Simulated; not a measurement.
This script for a convergence test of the k-point mesh of Y3Sn, space group I4/mmm with the Python package of the program (0.2.0) holds a mistake.

`y3sn.py`
```python
"""k-point test for Y3Sn."""

from dataclasses import dataclass

import dft as az


@dataclass(frozen=True)
class Options:
    functional: str = "r2scan"
    smearing: str = "cold"
    cutoff: int = 600
    max_iterations: int = 2


cfg = Options()

structure = (
    az.Lattice.of((-2.341085, 2.341085, 5.264175), (2.341085, -2.341085, 5.264175), (2.341085, 2.341085, -5.264175))
    .atom("Y", (0.75, 0.25, 0.5))
    .atom("Y", (0.25, 0.75, 0.5))
    .atom("Y", (0.5, 0.5, 0.0))
    .atom("Sn", (0.0, 0.0, 0.0))
)

job = (
    structure.calculation()
    .functional(cfg.functional)
    .occupations(cfg.smearing)
    .basis(cfg.cutoff)
    .scf(max_iterations=cfg.max_iterations)
    .stress()
)

rows = []
for value in [(2, 2, 2), (3, 3, 3), (4, 4, 4), (5, 5, 5), (7, 7, 7), (8, 8, 8)]:
    report = job.kpoints(*value).run().report
    rows.append((value, report["free_energy_ev"] / len(report["lattice"]["sites"]), report["n_iterations"], sum(report["stress_gpa"][i][i] for i in range(3)) / 3, report["n_kpoints"]))

print("        mesh   F/atom (eV)    iterations       P (GPa)      k-points")
for row in rows:
    print(f"{str(row[0]):>12s}  {row[1]:12.5f}  {row[2]:12d}  {row[3]:12.3f}  {row[4]:12d}")

# differences from the last row
for row in rows[:-1]:
    shift = 1000 * (row[1] - rows[-1][1])
    print(f"{row[0]}: {shift:+.2f} meV/atom" + ("  (within 5 meV)" if abs(shift) < 5 else ""))
```

```console
$ python y3sn.py
Traceback (most recent call last):
  File "y3sn.py", line 37, in <module>
    report = job.kpoints(*value).run().report
             ~~~~~~~~~~~~~~~~~~~~~~~^^
  ...
dft.NonConvergedError: did not converge after 2 iterations: dr2 = 5.60e-2 (threshold 1.00e-7), under the density mixer `msr1`, which `scf.mixing.algorithm: auto` chose by the deck's other keys (type `scf.mixing.algorithm: msr1` to keep it); raise `scf.max_iter`, which need not help a stalled SCF, or adjust the mixing (`scf.mixing`) or, under a smearing, its width (`scf.occupations.width`, in either direction: another width is another result); this SCF holds its density and magnetisation to the symmetry operations that it keeps, and cannot end on a state that breaks one of them: if the state sought breaks one, re-run with `crystal.symmetry.detect: false`, without `crystal.symmetry.time_reversal: true`, on a non-collinear deck whose state breaks time reversal, with `crystal.symmetry.time_reversal: false` beside it (there exact exchange or a DFT+U term alone can polarise the run; a magnetic state wants starting moments), where the deck allows it (that run may end on another state, and need not converge either); this run sums exchange and correlation on more points than the dense box has (`basis.xc_grid`), where a deck that converges on the dense box may not converge: try another [...]
$ echo $?
1
```
(Library frames cut from the traceback.)

Find the fault and give the corrected script.

The fault: the SCF is allowed too few iterations. Mended:

```diff
--- before
+++ after
@@ -12,3 +12,2 @@
     cutoff: int = 600
-    max_iterations: int = 2
 
@@ -30,3 +29,2 @@
     .basis(cfg.cutoff)
-    .scf(max_iterations=cfg.max_iterations)
     .stress()
```

With that change:

`python y3sn.py` gives:
```text
        mesh   F/atom (eV)    iterations       P (GPa)      k-points
   (2, 2, 2)   -4404.89180             8         0.244             4
   (3, 3, 3)   -4404.88708             7        -0.630             6
   (4, 4, 4)   -4404.89429             7        -0.243            13
   (5, 5, 5)   -4404.88864             7        -0.188            18
   (7, 7, 7)   -4404.89215             7        -0.212            40
   (8, 8, 8)   -4404.89476             7        -0.228            59
(2, 2, 2): +2.96 meV/atom  (within 5 meV)
(3, 3, 3): +7.68 meV/atom
(4, 4, 4): +0.47 meV/atom  (within 5 meV)
(5, 5, 5): +6.12 meV/atom
(7, 7, 7): +2.61 meV/atom  (within 5 meV)
```

Caveats:
- Pressure is positive in compression.
- A row within the bound is followed by one outside it, so the series isn't shown to be converged.
- The structure comes from a database of computed cells and needn't be a stable or known phase.
- Shifts are counted from the finest mesh, which is itself no proven limit.
- Finished in 100 s on 1 thread of Arm Neoverse V1 (shared host), peak memory 1.1 GiB.
